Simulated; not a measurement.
# OsRu: substituted relatives, part 2 of 3

The structure type of OsRu is kept and its elements are changed: Ru → Ti; Ru → Si. Wanted are volume, gap and formation energy of each.

DFT PBE, scalar-relativistic, plane waves, PAW.

## (4) Full relaxation (TiOs)

File input.yaml:

```yaml
crystal:
  lattice:
    - [2.8249236401, 0.0, 0.0]
    - [-1.41246182, 2.4464556361, 0.0]
    - [0.0, 0.0, 4.4700612829]
  atoms:
    - { symbol: Ti, position: [0.3333333333, 0.6666666667, 0.0] }
    - { symbol: Os, position: [0.6666666667, 0.3333333333, 0.5] }
basis:
  ecutwfc: 420
kpoints:
  mp_grid: { grid: [18, 18, 10] }
hamiltonian:
  xc: pbe
scf:
  occupations: { method: gaussian, width: 0.1 }
output:
  forces: true
  stress: true
  eigenvalues: true
relax:
  adjacent_minimum: "off"
  f_tol: 0.01
  max_steps: 60
  cell: { stress_tol: 0.1 }
```

On the command line:

```console
> dft run input.yaml --threads 1 --pin off --max-ram 1331MiB --backend cpu --events-out ev --progress --plain --runs-dir out
```

Standard output:

```text
Warning: RAYON_NUM_THREADS=1 ignored (pool sized by the plan → 1); use --threads N
Engine: dft, x86_64-unknown-linux-gnu
Pseudopotentials: kind: paw
Pseudopotential: Ti, paw, valence charge 12, recommended cutoff 420 eV (normal), Ti.paw
Pseudopotential: Os, paw, valence charge 16, recommended cutoff 420 eV (normal), Os.paw
Functional definition: PBE
  parameter kappa = 0.804
  parameter beta = 0.06672455060314922
  exchange = pbe_x(kappa = kappa, mu = beta*pi^2/3)
  correlation = pbe_c(beta = beta)
Crystal: 2 atoms, lattice volume = 30.893 Å³
Basis set: ecut = 420 eV, 603 PW (Γ), exchange–correlation on 40×40×60 points (8 copies of the dense FFT grid, shifted against one another)
Bands: 18, of which v1, the nominal top of the filled ones, is band 14 counted from 1 (13 counted from 0)
Symmetry: 12 space group operations
Space group: P-6m2 (ITA 187), of the structure as read, at distance tolerance 3.1e-5 Å
k-points: 222 of 3240 (time reversal used)
Non-local potential: Ti, projectors of the file, l = 0: 3, l = 1: 2, l = 2: 3, l = 3: 1
Non-local potential: Os, projectors of the file, l = 0: 3, l = 1: 2, l = 2: 2, l = 3: 1
PAW form: soft (Blöchl's): semilocal exchange-correlation on the pseudo side does not see the compensation charge
PAW one-centre angular grid: Ti, 590 points (default); XC on 64 Gauss nodes
PAW one-centre angular grid: Os, 590 points (default); XC on 64 Gauss nodes
Initial density: superposition of atomic densities (neutral atoms: chi_scale 0, normalization atom), corrected by the library's trained network
Initial wavefunctions: pseudopotential atomic-orbital guess
Functional: x = pbe(κ = 0.804, μ = 0.2195149727645171), c = pbe(β = 0.06672455060314922)
SCF iter   1: F=—  HF=-13884.396572 eV  |F-HF|=—  |Δ(HF+E_count)|=         —  Δρ=1.53e-2  dr2=1.47e-1  ethr=1.77e-3  ⟨swp⟩=4.2  Hψ=15692  notcnv=0
preconditioner: auto → none  [metal: Δε(μ)=0.003 eV  Ē_g=4.497 eV  σ=0.100 eV  W_gap=0.02  n_scr=8 (ndim 8)  ℏωp=23.1 eV  f_vac=0.000  D(μ)=2.70/eV (n_scr^D=34)  sad-step TF]
SCF iter   2: F=—  HF=-13884.390306 eV  |F-HF|=—  |Δ(HF+E_count)|=   6.27e-3  Δρ=1.19e-2  dr2=1.03e-1  ethr=5.25e-4  ⟨swp⟩=2.0  Hψ=6245  notcnv=0
SCF iter   3: F=—  HF=-13884.381874 eV  |F-HF|=—  |Δ(HF+E_count)|=   8.43e-3  Δρ=1.85e-3  dr2=1.55e-3  ethr=3.66e-4  ⟨swp⟩=1.1  Hψ=4028  notcnv=0
SCF iter   4: F=—  HF=-13884.381811 eV  |F-HF|=—  |Δ(HF+E_count)|=   6.33e-5  Δρ=5.68e-4  dr2=6.97e-5  ethr=5.53e-6  ⟨swp⟩=2.0  Hψ=5145  notcnv=0
SCF iter   5: F=—  HF=-13884.381829 eV  |F-HF|=—  |Δ(HF+E_count)|=   1.85e-5  Δρ=9.25e-5  dr2=2.25e-6  ethr=2.49e-7  ⟨swp⟩=2.5  Hψ=6791  notcnv=0
SCF iter   6: F=—  HF=-13884.381829 eV  |F-HF|=—  |Δ(HF+E_count)|=   3.43e-7  Δρ=2.03e-5  dr2=1.82e-7  ethr=8.03e-9  ⟨swp⟩=2.2  Hψ=5632  notcnv=0
SCF iter   7: F=-13884.381829 eV  HF=-13884.381829 eV  |F-HF|=4.02e-10  |Δ(HF+E_count)|=   8.16e-9  Δρ=2.97e-6  dr2=1.82e-9  ethr=3.57e-10  ⟨swp⟩=3.8  Hψ=11662  notcnv=0
SCF 1 converged in 7 iterations: F = -13884.381829 eV  dr2 = 1.82e-9
relax step   1: F+E_penalty+E_count = -13884.38182896 eV  Δ(F+E_penalty+E_count) = +0.000e0 eV  max|allowed force component| = 1.850e-16 eV/Å  Δτ_max = 0.0000 Å  P = -4.095 GPa  Ω = 30.893 Å³  (7 SCF iters, dr2 threshold 1.00e-7 eV, accepted)
Crystal: 2 atoms, lattice volume = 29.912 Å³
Basis set: ecut = 420 eV, 579 PW (Γ), exchange–correlation on 40×40×60 points (8 copies of the dense FFT grid, shifted against one another)
Initial density: handed on by an earlier stage of this run
Initial wavefunctions: those handed on with the density
iter 1 solved again at ethr=6.99e-5 eV; its pass at ethr=3.10e-3 eV (dr2=1.96e-2 eV) is discarded
SCF iter   1: F=—  HF=-13884.481008 eV  |F-HF|=—  |Δ(HF+E_count)|=         —  Δρ=8.48e-3  dr2=2.02e-2  ethr=6.99e-5  ⟨swp⟩=1.0  Hψ=23725  notcnv=0
preconditioner: auto → none  [metal: Δε(μ)=0.017 eV  Ē_g=4.704 eV  σ=0.100 eV  W_gap=0.09  n_scr=8 (ndim 8)  ℏωp=23.5 eV  f_vac=0.000  D(μ)=2.22/eV (n_scr^D=22)]
SCF iter   2: F=—  HF=-13884.477381 eV  |F-HF|=—  |Δ(HF+E_count)|=   3.63e-3  Δρ=3.25e-3  dr2=2.66e-3  ethr=6.99e-5  ⟨swp⟩=1.0  Hψ=4003  notcnv=0
SCF iter   3: F=—  HF=-13884.477135 eV  |F-HF|=—  |Δ(HF+E_count)|=   2.47e-4  Δρ=5.58e-4  dr2=4.12e-5  ethr=9.49e-6  ⟨swp⟩=1.6  Hψ=4197  notcnv=0
SCF iter   4: F=—  HF=-13884.477122 eV  |F-HF|=—  |Δ(HF+E_count)|=   1.29e-5  Δρ=6.90e-5  dr2=4.59e-7  ethr=1.47e-7  ⟨swp⟩=2.1  Hψ=5319  notcnv=0
iter 5 did not close the SCF: its close was put off for the readings that it lacked (scf_convergence_deferred on its scf_iter line)
SCF iter   5: F=-13884.477122 eV  HF=-13884.477122 eV  |F-HF|=3.63e-8  |Δ(HF+E_count)|=   1.77e-7  Δρ=1.47e-5  dr2=5.14e-8  ethr=1.64e-9  ⟨swp⟩=2.0  Hψ=6716  notcnv=0
SCF iter   6: F=-13884.477122 eV  HF=-13884.477122 eV  |F-HF|=1.82e-12  |Δ(HF+E_count)|=   1.70e-8  Δρ=1.86e-6  dr2=3.11e-10  ethr=1.83e-10  ⟨swp⟩=2.0  Hψ=12952  notcnv=0
SCF 2 converged in 6 iterations: F = -13884.477122 eV  dr2 = 3.11e-10
relax step   2: F+E_penalty+E_count = -13884.47712203 eV  Δ(F+E_penalty+E_count) = -9.529e-2 eV  max|allowed force component| = 1.295e-16 eV/Å  Δτ_max = 0.0000 Å  P = +3.635 GPa  Ω = 29.912 Å³  energy of the carried Pulay correction = +2.292e-4 eV  (6 SCF iters, dr2 threshold 2.00e-7 eV, accepted)
Crystal: 2 atoms, lattice volume = 31.269 Å³
Basis set: ecut = 420 eV, 589 PW (Γ), exchange–correlation on 40×40×60 points (8 copies of the dense FFT grid, shifted against one another)
iter 1 solved again at ethr=1.23e-3 eV; its pass at ethr=3.10e-3 eV (dr2=3.43e-1 eV) is discarded
SCF iter   1: F=—  HF=-13884.499190 eV  |F-HF|=—  |Δ(HF+E_count)|=         —  Δρ=2.20e-2  dr2=3.42e-1  ethr=1.23e-3  ⟨swp⟩=1.0  Hψ=26512  notcnv=0
preconditioner: auto → none  [metal: Δε(μ)=0.011 eV  Ē_g=4.619 eV  σ=0.100 eV  W_gap=0.06  n_scr=8 (ndim 8)  ℏωp=23.0 eV  f_vac=0.000  D(μ)=1.74/eV (n_scr^D=22)]
SCF iter   2: F=—  HF=-13884.468126 eV  |F-HF|=—  |Δ(HF+E_count)|=   3.11e-2  Δρ=7.87e-3  dr2=2.96e-2  ethr=1.22e-3  ⟨swp⟩=1.4  Hψ=4133  notcnv=0
SCF iter   3: F=—  HF=-13884.465486 eV  |F-HF|=—  |Δ(HF+E_count)|=   2.64e-3  Δρ=1.73e-3  dr2=1.17e-3  ethr=1.06e-4  ⟨swp⟩=1.9  Hψ=5257  notcnv=0
SCF iter   4: F=—  HF=-13884.465446 eV  |F-HF|=—  |Δ(HF+E_count)|=   3.96e-5  Δρ=4.28e-4  dr2=1.91e-5  ethr=4.18e-6  ⟨swp⟩=1.8  Hψ=4294  notcnv=0
SCF iter   5: F=—  HF=-13884.465440 eV  |F-HF|=—  |Δ(HF+E_count)|=   6.94e-6  Δρ=5.49e-5  dr2=6.96e-7  ethr=6.83e-8  ⟨swp⟩=2.4  Hψ=6637  notcnv=0
SCF iter   6: F=-13884.465439 eV  HF=-13884.465439 eV  |F-HF|=1.63e-9  |Δ(HF+E_count)|=   6.16e-8  Δρ=1.12e-5  dr2=1.58e-8  ethr=7.14e-10  ⟨swp⟩=5.4  Hψ=18123  notcnv=0
SCF 3 converged in 6 iterations: F = -13884.465439 eV  dr2 = 1.58e-8
relax step   3: F+E_penalty+E_count = -13884.46543946 eV  Δ(F+E_penalty+E_count) = +1.168e-2 eV  max|allowed force component| = 9.252e-17 eV/Å  Δτ_max = 0.0000 Å  P = -3.315 GPa  Ω = 31.269 Å³  energy of the carried Pulay correction = -2.204e-4 eV  (6 SCF iters, dr2 threshold 2.00e-7 eV, rejected (line search))
Crystal: 2 atoms, lattice volume = 30.642 Å³
iter 1 solved again at ethr=3.26e-4 eV; its pass at ethr=3.10e-3 eV (dr2=9.13e-2 eV) is discarded
SCF iter   1: F=—  HF=-13884.512722 eV  |F-HF|=—  |Δ(HF+E_count)|=         —  Δρ=1.12e-2  dr2=9.06e-2  ethr=3.26e-4  ⟨swp⟩=1.0  Hψ=24038  notcnv=0
preconditioner: auto → none  [metal: Δε(μ)=0.014 eV  Ē_g=4.539 eV  σ=0.100 eV  W_gap=0.08  n_scr=8 (ndim 8)  ℏωp=23.2 eV  f_vac=0.000  D(μ)=2.18/eV (n_scr^D=22)]
SCF iter   2: F=—  HF=-13884.505163 eV  |F-HF|=—  |Δ(HF+E_count)|=   7.56e-3  Δρ=4.23e-3  dr2=9.06e-3  ethr=3.24e-4  ⟨swp⟩=1.0  Hψ=4005  notcnv=0
SCF iter   3: F=—  HF=-13884.504398 eV  |F-HF|=—  |Δ(HF+E_count)|=   7.65e-4  Δρ=9.21e-4  dr2=4.07e-4  ethr=3.24e-5  ⟨swp⟩=1.8  Hψ=4263  notcnv=0
SCF iter   4: F=—  HF=-13884.504376 eV  |F-HF|=—  |Δ(HF+E_count)|=   2.13e-5  Δρ=2.02e-4  dr2=5.09e-6  ethr=1.45e-6  ⟨swp⟩=1.6  Hψ=4157  notcnv=0
SCF iter   5: F=—  HF=-13884.504351 eV  |F-HF|=—  |Δ(HF+E_count)|=   2.55e-5  Δρ=2.44e-5  dr2=1.22e-7  ethr=1.82e-8  ⟨swp⟩=2.1  Hψ=5479  notcnv=0
SCF iter   6: F=—  HF=-13884.504351 eV  |F-HF|=—  |Δ(HF+E_count)|=   6.78e-7  Δρ=6.22e-6  dr2=8.26e-9  ethr=4.35e-10  ⟨swp⟩=2.8  Hψ=7282  notcnv=0
SCF iter   7: F=—  HF=-13884.504351 eV  |F-HF|=—  |Δ(HF+E_count)|=  3.07e-10  Δρ=8.48e-7  dr2=1.36e-10  ethr=2.95e-11  ⟨swp⟩=2.0  Hψ=5005  notcnv=0
SCF iter   8: F=-13884.504351 eV  HF=-13884.504351 eV  |F-HF|=3.64e-12  |Δ(HF+E_count)|=  2.55e-11  Δρ=1.03e-7  dr2=1.25e-12  ethr=1.00e-12  ⟨swp⟩=4.0  Hψ=14286  notcnv=0
the search or the solves at the SCF's close seem to have found levels that the self-consistency loop had missed (the run counts 3). By its estimate they hold under 1e-12 electrons; where the run keeps them, the occupations were computed again with them
SCF 4 converged in 8 iterations: F = -13884.504351 eV  dr2 = 1.25e-12
relax step   4: F+E_penalty+E_count = -13884.50435148 eV  Δ(F+E_penalty+E_count) = -2.723e-2 eV  max|allowed force component| = 2.683e-16 eV/Å  Δτ_max = 0.0000 Å  P = -0.832 GPa  Ω = 30.642 Å³  energy of the carried Pulay correction = -9.655e-6 eV  (8 SCF iters, accepted)
Crystal: 2 atoms, lattice volume = 30.504 Å³
iter 1 solved again at ethr=2.97e-6 eV; its pass at ethr=3.10e-3 eV (dr2=8.31e-4 eV) is discarded
SCF iter   1: F=—  HF=-13884.504778 eV  |F-HF|=—  |Δ(HF+E_count)|=         —  Δρ=1.05e-3  dr2=8.19e-4  ethr=2.97e-6  ⟨swp⟩=1.6  Hψ=19351  notcnv=0
preconditioner: auto → none  [metal: Δε(μ)=0.013 eV  Ē_g=4.606 eV  σ=0.100 eV  W_gap=0.07  n_scr=8 (ndim 8)  ℏωp=23.3 eV  f_vac=0.000  D(μ)=2.04/eV (n_scr^D=22)]
SCF iter   2: F=—  HF=-13884.504711 eV  |F-HF|=—  |Δ(HF+E_count)|=   6.72e-5  Δρ=3.65e-4  dr2=7.52e-5  ethr=2.92e-6  ⟨swp⟩=1.2  Hψ=4034  notcnv=0
SCF iter   3: F=—  HF=-13884.504676 eV  |F-HF|=—  |Δ(HF+E_count)|=   3.43e-5  Δρ=5.80e-5  dr2=1.69e-6  ethr=2.69e-7  ⟨swp⟩=1.7  Hψ=4235  notcnv=0
iter 4 did not close the SCF: its close was put off for the readings that it lacked (scf_convergence_deferred on its scf_iter line)
SCF iter   4: F=-13884.504676 eV  HF=-13884.504676 eV  |F-HF|=8.89e-9  |Δ(HF+E_count)|=   1.31e-9  Δρ=1.33e-5  dr2=2.19e-8  ethr=6.05e-9  ⟨swp⟩=1.9  Hψ=4322  notcnv=0
iter 5 did not close the SCF: its close was put off for the readings that it lacked (scf_convergence_deferred on its scf_iter line)
SCF iter   5: F=-13884.504676 eV  HF=-13884.504676 eV  |F-HF|=1.76e-10  |Δ(HF+E_count)|=   1.16e-8  Δρ=1.09e-6  dr2=2.75e-10  ethr=7.82e-11  ⟨swp⟩=2.7  Hψ=6953  notcnv=0
SCF iter   6: F=-13884.504676 eV  HF=-13884.504676 eV  |F-HF|=5.46e-12  |Δ(HF+E_count)|=  2.00e-11  Δρ=2.87e-7  dr2=1.66e-11  ethr=1.00e-12  ⟨swp⟩=1.1  Hψ=11751  notcnv=0
SCF 5 converged in 6 iterations: F = -13884.504676 eV  dr2 = 1.66e-11
relax step   5: F+E_penalty+E_count = -13884.50467644 eV  Δ(F+E_penalty+E_count) = -3.250e-4 eV  max|allowed force component| = 2.313e-16 eV/Å  Δτ_max = 0.0000 Å  P = +0.170 GPa  Ω = 30.504 Å³  energy of the carried Pulay correction = +2.899e-5 eV  (6 SCF iters, dr2 threshold 2.00e-7 eV, accepted)
Crystal: 2 atoms, lattice volume = 30.523 Å³
iter 1 solved again at ethr=1.05e-8 eV; its pass at ethr=3.10e-3 eV (dr2=2.93e-6 eV) is discarded
SCF iter   1: F=—  HF=-13884.504726 eV  |F-HF|=—  |Δ(HF+E_count)|=         —  Δρ=1.12e-4  dr2=3.63e-6  ethr=1.05e-8  ⟨swp⟩=3.0  Hψ=23183  notcnv=0
preconditioner: auto → none  [metal: Δε(μ)=0.009 eV  Ē_g=4.606 eV  σ=0.100 eV  W_gap=0.05  n_scr=8 (ndim 8)  ℏωp=23.3 eV  f_vac=0.000  D(μ)=2.04/eV (n_scr^D=22)]
SCF iter   2: F=—  HF=-13884.504696 eV  |F-HF|=—  |Δ(HF+E_count)|=   2.92e-5  Δρ=4.07e-5  dr2=3.43e-7  ethr=1.05e-8  ⟨swp⟩=1.9  Hψ=4790  notcnv=0
iter 3 did not close the SCF: its close was put off for the readings that it lacked (scf_convergence_deferred on its scf_iter line)
SCF iter   3: F=-13884.504696 eV  HF=-13884.504696 eV  |F-HF|=4.69e-10  |Δ(HF+E_count)|=   1.20e-8  Δρ=7.94e-6  dr2=8.24e-9  ethr=1.23e-9  ⟨swp⟩=2.1  Hψ=4847  notcnv=0
iter 4 did not close the SCF: its close was put off for the readings that it lacked (scf_convergence_deferred on its scf_iter line)
SCF iter   4: F=-13884.504696 eV  HF=-13884.504696 eV  |F-HF|=2.87e-10  |Δ(HF+E_count)|=   1.86e-9  Δρ=1.89e-6  dr2=7.21e-10  ethr=2.94e-11  ⟨swp⟩=2.3  Hψ=6427  notcnv=0
iter 5 did not close the SCF: its close was put off for the readings that it lacked (scf_convergence_deferred on its scf_iter line)
SCF iter   5: F=-13884.504696 eV  HF=-13884.504696 eV  |F-HF|=0.00e0  |Δ(HF+E_count)|=  3.64e-12  Δρ=2.73e-7  dr2=7.80e-12  ethr=2.57e-12  ⟨swp⟩=2.4  Hψ=6140  notcnv=0
SCF iter   6: F=-13884.504696 eV  HF=-13884.504696 eV  |F-HF|=3.64e-12  |Δ(HF+E_count)|=  3.64e-12  Δρ=4.13e-8  dr2=2.68e-13  ethr=1.00e-12  ⟨swp⟩=1.0  Hψ=8891  notcnv=0
SCF 6 converged in 6 iterations: F = -13884.504696 eV  dr2 = 2.68e-13
relax step   6: F+E_penalty+E_count = -13884.50469631 eV  Δ(F+E_penalty+E_count) = -1.986e-5 eV  max|allowed force component| = 2.498e-16 eV/Å  Δτ_max = 0.0000 Å  P = -0.002 GPa  Ω = 30.523 Å³  energy of the carried Pulay correction = +2.424e-5 eV  (6 SCF iters, dr2 threshold 2.00e-7 eV, accepted)
Initial wavefunctions: pseudopotential atomic-orbital guess (no wavefunctions were taken with the density)
iter 1 solved again at ethr=9.70e-9 eV; its pass at ethr=3.10e-3 eV (dr2=2.72e-6 eV) is discarded
SCF iter   1: F=—  HF=-13884.504432 eV  |F-HF|=—  |Δ(HF+E_count)|=         —  Δρ=4.42e-4  dr2=2.02e-6  ethr=9.70e-9  ⟨swp⟩=3.0  Hψ=26772  notcnv=0
SCF iter   2: F=—  HF=-13884.504483 eV  |F-HF|=—  |Δ(HF+E_count)|=   5.17e-5  Δρ=2.20e-4  dr2=4.60e-7  ethr=7.23e-9  ⟨swp⟩=1.0  Hψ=3996  notcnv=0
SCF iter   3: F=—  HF=-13884.504510 eV  |F-HF|=—  |Δ(HF+E_count)|=   2.67e-5  Δρ=1.24e-5  dr2=9.39e-9  ethr=1.64e-9  ⟨swp⟩=1.9  Hψ=5214  notcnv=0
SCF iter   4: F=—  HF=-13884.504510 eV  |F-HF|=—  |Δ(HF+E_count)|=   6.98e-8  Δρ=1.89e-6  dr2=4.51e-10  ethr=3.35e-11  ⟨swp⟩=2.0  Hψ=6006  notcnv=0
iter 5 did not close the SCF: its close was put off for the readings that it lacked (scf_convergence_deferred on its scf_iter line)
SCF iter   5: F=-13884.504510 eV  HF=-13884.504510 eV  |F-HF|=2.91e-11  |Δ(HF+E_count)|=   1.10e-9  Δρ=3.89e-7  dr2=1.64e-11  ethr=1.61e-12  ⟨swp⟩=2.4  Hψ=6145  notcnv=0
SCF iter   6: F=-13884.504510 eV  HF=-13884.504510 eV  |F-HF|=5.46e-12  |Δ(HF+E_count)|=  3.46e-11  Δρ=3.50e-8  dr2=2.95e-13  ethr=1.00e-12  ⟨swp⟩=2.0  Hψ=11934  notcnv=0
SCF 7 converged in 6 iterations: F = -13884.504510 eV  dr2 = 2.95e-13
relax step   7: F+E_penalty+E_count = -13884.50451010 eV  Δ(F+E_penalty+E_count) = +1.862e-4 eV  max|allowed force component| = 2.591e-16 eV/Å  Δτ_max = 0.0000 Å  P = +0.009 GPa  Ω = 30.523 Å³  stress off target by 1.20e-2 GPa  SCF on the basis re-selected at this cell (its energy is not comparable with the rows above)  (6 SCF iters)
basis re-selected at this cell: Δ(F+E_penalty+E_count) = +1.862e-4 eV, ΔP = +0.011 GPa vs the last step (what re-selecting the basis moved, of the pressure what is left beyond the Pulay correction that the steps carried, after the strain that the cell walked since its last selection, with what the two solves' SCF thresholds leave and, on support functions, any second-order correction that the steps lacked; it is no measure of the basis error at this ecutwfc). This SCF's stress stands 1.20e-2 GPa from its target on what of the cell is left free (relax.cell.stress_tol is 1.00e-1 GPa) and its largest allowed force component is 2.59e-16 eV/Å (relax.f_tol is 1.00e-2 eV/Å): within both
SCF converged after 6 iterations
Free energy (F): -13884.504510 eV
Harris-Foulkes:  -13884.504510 eV  (|F-HF|=5.46e-12)
Internal energy: -13884.494324 eV  (E = F + TS)
E sigma→0 (E₀):  -13884.499417 eV
Entropy (-TS):   -0.010186 eV (-5.093 meV/atom)
Fermi energy:    19.410662 eV
--- Per-component energies (eV) ---
  E_band       = -246.046209
  E_kinetic    = 837.140380
  E_local      = -1683.815161  (includes V_loc(G=0)·N_el)
  E_nonlocal   = 5.724247
  E_hartree    = 691.182141
  E_xc         = -364.855548
  E_vxc        = -406.891276  (∫ρ·V_xc dr)
  E_paw        = -10059.441812  (= ΣΔE_a)
  E_vpaw       = -380.568725  (= ΣTr[D̂ρ^β])
  E_aug_tail   = 0.000037  (compensation charges beyond the density's cutoff)
  E_ewald      = -3310.428608
  E_smearing   = -0.010186  (= −TS)
  E_closure    = -0.000000  (closes the sum)
  Σ components = -13884.504510   (vs F -13884.504510, Δ=0.00e0)
--- Forces (eV/Å), atoms counted from 1 ---
  atom   1  Ti     0.00000000    -0.00000000     0.00000000
  atom   2  Os    -0.00000000     0.00000000     0.00000000
  max |Σ_I F_I| component: 3.70e-17 eV/Å
--- Stress (GPa, compression-positive) ---
        0.007271      -0.000000       0.000000
        0.000000       0.007271       0.000000
        0.000000       0.000000       0.011982
  P = ⅓ Tr σ = 0.0088 GPa (0.088 kbar)
--- Band table (eV; the first three rows and the last of 222) ---
  k-point 0: bands = ["-66.3549", "-37.4233", "-25.7304", "-25.6653", "-25.6653", "-13.6478", "-13.4411", "-13.4411", "10.9100", "14.3702", "17.3963", "17.3963", "18.8457", "18.8457", "20.0670", "20.1867", "20.1867", "21.3120"]
  k-point 1: bands = ["-66.3549", "-37.4237", "-25.7282", "-25.6652", "-25.6652", "-13.6541", "-13.4413", "-13.4413", "11.0139", "14.4154", "17.3461", "17.3461", "18.8251", "18.8251", "19.9338", "20.2574", "20.2574", "21.0047"]
  k-point 2: bands = ["-66.3549", "-37.4249", "-25.7223", "-25.6651", "-25.6651", "-13.6704", "-13.4418", "-13.4418", "11.3074", "14.5396", "17.2399", "17.2399", "18.7134", "18.7134", "19.4279", "20.4382", "20.5158", "20.5158"]
  k-point 221: bands = ["-66.3272", "-37.3308", "-25.9504", "-25.9398", "-25.6644", "-13.8041", "-13.7847", "-13.5886", "15.9462", "16.0222", "16.3190", "16.4210", "16.8232", "18.8877", "20.1408", "20.4720", "21.3031", "22.3961"]
--- Relaxed structure (6 steps of the walk, 5 accepted, 1 SCFs on fresh bases) ---
  F+E_penalty+E_count = -13884.50451010 eV   max|allowed force component| = 2.591e-16 eV/Å   (the final SCF, on the basis selected at the relaxed cell)
  cell:  # Å, volume = 30.5234 Å³
    - [2.911942192269187, -2.975673668791765e-11, 0.0]
    - [-1.4559710961088235, 2.5218159128717446, 0.0]
    - [0.0, 0.0, 4.156580148957527]
  atoms:
    - { symbol: Ti, position: [0.3333333333333332, 0.6666666666666665, 0.0] }
    - { symbol: Os, position: [0.6666666666666665, 0.33333333333333326, 0.49999999999999994] }
```

Wall time 2 min (1 thread of an x86-64 CPU, shared host); peak memory 0.54 GiB.

Relaxation path:

| step | energy from step 1 (eV/cell) | largest force component (eV/Å) | pressure (GPa) | volume (Å³) |
| --- | --- | --- | --- | --- |
| 1 | 0.0000 | 0.0000 | -4.10 | 30.89 |
| 2 | -0.0953 | 0.0000 | 3.63 | 29.91 |
| 3 | -0.0836 | 0.0000 | -3.32 | 31.27 |
| 4 | -0.1225 | 0.0000 | -0.83 | 30.64 |
| 5 | -0.1228 | 0.0000 | 0.17 | 30.50 |
| 6 | -0.1229 | 0.0000 | 0.00 | 30.52 |
| 7 | -0.1227 | 0.0000 | 0.01 | 30.52 |

Step 1 is the start. Step 7 repeats the geometry before it on a plane-wave basis chosen anew for that cell, so its energy need not be comparable with the rows above. Step 3 was tried and not accepted.

|  | before | after | change |
| --- | --- | --- | --- |
| a (Å) | 2.825 | 2.912 | +3.1 % |
| b (Å) | 2.825 | 2.912 | +3.1 % |
| c (Å) | 4.470 | 4.157 | -7.0 % |
| volume (Å³/atom) | 15.45 | 15.26 | -1.2 % |
| shortest distance (Å) | 2.767 | 2.673 | -3.4 % |
| space group (0.01 Å) | P-6m2 | P-6m2 | same |

The run keeps the 12 symmetry operations of the start, so it could not have lowered the symmetry.

## (5) Ru → Si: the starting cell

SiOs starts from the relaxed positions of OsRu, with all lengths scaled by 0.917, a guess from tabulated radii.

## (6) Probe: one point at the start (SiOs)

File input.yaml:

```yaml
crystal:
  lattice:
    - [2.5075175127, 0.0, 0.0]
    - [-1.2537587563, 2.1715738664, 0.0]
    - [0.0, 0.0, 3.9678088252]
  atoms:
    - { symbol: Si, position: [0.3333333333, 0.6666666667, 0.0] }
    - { symbol: Os, position: [0.6666666667, 0.3333333333, 0.5] }
basis:
  ecutwfc: 420
kpoints:
  mp_grid: { grid: [9, 9, 4] }
hamiltonian:
  xc: pbe
scf:
  occupations: { method: gaussian, width: 0.1 }
output:
  forces: true
  stress: true
  eigenvalues: true
```

On the command line:

```console
> dft run input.yaml --threads 1 --pin off --max-ram 1331MiB --backend cpu --events-out ev --progress --plain --runs-dir out
```

Standard output, cut to the lines that bear on the results:

```text
Warning: RAYON_NUM_THREADS=1 ignored (pool sized by the plan → 1); use --threads N
[...]
[... 1 set-up line as earlier in the session ...]
Pseudopotential: Si, paw, valence charge 4, recommended cutoff 420 eV (normal), Si.paw
[... 2 set-up lines as earlier in the session ...]
[...]
Crystal: 2 atoms, lattice volume = 21.606 Å³
[...]
  atom   2  Os     0.00000000    -0.00000000     0.00000000
[...]
--- Stress (GPa, compression-positive) ---
      124.511043       0.000000       0.000000
       -0.000000     124.511043      -0.000000
        0.000000      -0.000000      53.594623
  P = ⅓ Tr σ = 100.8722 GPa (1008.722 kbar)
--- Band table (eV; the first three rows and the last of 36) ---
  k-point 0: bands = ["-61.3127", "-20.8946", "-20.1436", "-20.1436", "8.9813", "16.1387", "19.9943", "21.5211", "21.5211", "25.7550", "25.7550", "28.2953", "37.0521", "37.0521"]
[...]
```

It took 2.1 s on 1 thread of an x86-64 CPU, shared host; peak memory 0.37 GiB.

The probe gives pressure 100.9 GPa, largest force 0.00 eV/Å, gap on this mesh none (metal). Stress or forces are large, so a loose relaxation on a coarse mesh comes first.

[end of part 2 of 3]
